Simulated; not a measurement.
# Ca4Bi2O: one candidate structure, part 2 of 2

Where does Ca4Bi2O go from the start given, structure listed in a database for this formula (I4/mmm, No. 139)?

DFT PBE, scalar-relativistic, plane waves, PAW. Earlier steps stand in the parts before.

### Step 4. Variant: ecutwfc 36.7 Ry

File input.yaml:

```yaml
crystal:
  lattice:
    - [-2.3809541264, 2.3809541264, 8.3108262161]
    - [2.3809541264, -2.3809541264, 8.3108262161]
    - [2.3809541264, 2.3809541264, -8.3108262161]
  atoms:
    - { symbol: Ca, position: [0.3371777717, 0.3371777717, 0.0] }
    - { symbol: Ca, position: [0.5, 0.0, 0.5] }
    - { symbol: Ca, position: [0.6628222283, 0.6628222283, 0.0] }
    - { symbol: Ca, position: [0.0, 0.5, 0.5] }
    - { symbol: Bi, position: [0.1409573611, 0.1409573611, 0.0] }
    - { symbol: Bi, position: [0.8590426389, 0.8590426389, 0.0] }
    - { symbol: O, position: [0.5, 0.5, 0.0] }
basis:
  ecutwfc: "36.7 Ry"
kpoints:
  mp_grid: { grid: [8, 8, 8] }
hamiltonian:
  xc: pbe
scf:
  occupations: { method: gaussian, width: 0.02 }
output:
  forces: true
  eigenvalues: true
  stress: true
```

The run is started by

```sh
> dft run input.yaml --threads 1 --pin off --max-ram 2560MiB --backend cpu --events-out ev --progress --plain --runs-dir out
```

Output (excerpt; [...] marks lines left out):

```text
Warning: RAYON_NUM_THREADS=1 ignored (pool sized by the plan → 1); use --threads N
[...]
Pseudopotentials: kind: paw
Pseudopotential: Ca, paw, valence charge 10, recommended cutoff 420 eV (normal), Ca.paw
Pseudopotential: Bi, paw, valence charge 15, recommended cutoff 420 eV (normal), Bi.paw
Pseudopotential: O, paw, valence charge 6, recommended cutoff 420 eV (normal), O.paw
Functional definition: PBE
[...]
Crystal: 7 atoms, lattice volume = 188.454 Å³
Basis set: ecut = 499.3289376138798 eV, 4815 PW (Γ), FFT grids on a1+a3, a2+a3, a3, exchange–correlation on 72×72×144 points (8 copies of the dense FFT grid, shifted against one another)
Bands: 46, of which v1, the nominal top of the filled ones, is band 38 counted from 1 (37 counted from 0)
Symmetry: 16 space group operations
Space group: I4/mmm (ITA 139), of the structure as read, at distance tolerance 5.7e-5 Å
k-points: 59 of 512
[...]
SCF iter   7: F=-32636.142779 eV  HF=-32636.142779 eV  |F-HF|=1.48e-8  |Δ(HF+E_count)|=   1.98e-7  Δρ=5.04e-6  dr2=7.48e-8  ethr=1.32e-10  ⟨swp⟩=8.7  Hψ=13152  notcnv=0
[...]
SCF converged after 7 iterations
Free energy (F): -32636.142779 eV
[...]
E sigma→0 (E₀):  -32636.142779 eV
Fermi energy:    8.857536 eV
[...]
--- Forces (eV/Å), atoms counted from 1 ---
  atom   1  Ca     0.00000000    -0.00000000    -0.00135306
  atom   2  Ca     0.00000000     0.00000000     0.00000000
  atom   3  Ca     0.00000000    -0.00000000     0.00135306
  atom   4  Ca     0.00000000     0.00000000     0.00000000
  atom   5  Bi     0.00000000     0.00000000     0.00346144
  atom   6  Bi     0.00000000     0.00000000    -0.00346144
  atom   7  O      0.00000000     0.00000000     0.00000000
[...]
--- Stress (GPa, compression-positive) ---
       -0.021169      -0.000000       0.000000
       -0.000000      -0.021169       0.000000
       -0.000000      -0.000000       0.020578
  P = ⅓ Tr σ = -0.0073 GPa (-0.073 kbar)
--- Band table (eV; the first three rows and the last of 59) ---
[...]
```

Run time: 43 s. Hardware: 1 thread of Arm Neoverse V1, shared host; peak memory 0.7 GiB.

| run | ending | energy change | pressure (GPa) | gap (eV) | force (eV/Å) | cycles | time |
| --- | --- | --- | --- | --- | --- | --- | --- |
| step 3 | converged | 0 | 0.0 | 0.82 | 0.00 | - | 2.3 min |
| variant | converged | -1.2 meV/atom | 0.0 | 0.82 | 0.00 | 7 | 43 s |

Changing the cutoff moves the energy by -1.2 meV/atom. More plane waves (499.329 against 420 eV) lower the energy, so the reference carries at least that much basis error.

### Step 5. Results

The summary covers parts 1 to 2. Changes of volume or cell count from the first structure of part 1.

Formation energies count from the elements, computed with the same settings in runs not shown here.

| quantity | value |
| --- | --- |
| cell (conventional) | a = 4.762 Å, b = 4.762 Å, c = 16.622 Å, α = 90.00°, β = 90.00°, γ = 90.00° |
| space group | I4/mmm (No. 139) |
| volume | 26.92 Å³/atom |
| gap on the mesh | 0.82 eV |
| formation energy from the elements | -1.517 eV/atom |

The space group stayed I4/mmm, and from the first guess the volume went from 26.69 to 26.92 Å³/atom. With -1.52 eV/atom it lies under the elements, which doesn't yet make it stable against other compounds of them. These runs have no spin-orbit coupling; with Bi it would split and shift bands.

The gaps are Kohn-Sham values of a semilocal functional, not quasiparticle or optical gaps. Such gaps usually fall short of the measured ones; spin-orbit coupling, left out here, narrows gaps with Bi, so the two errors partly cancel.
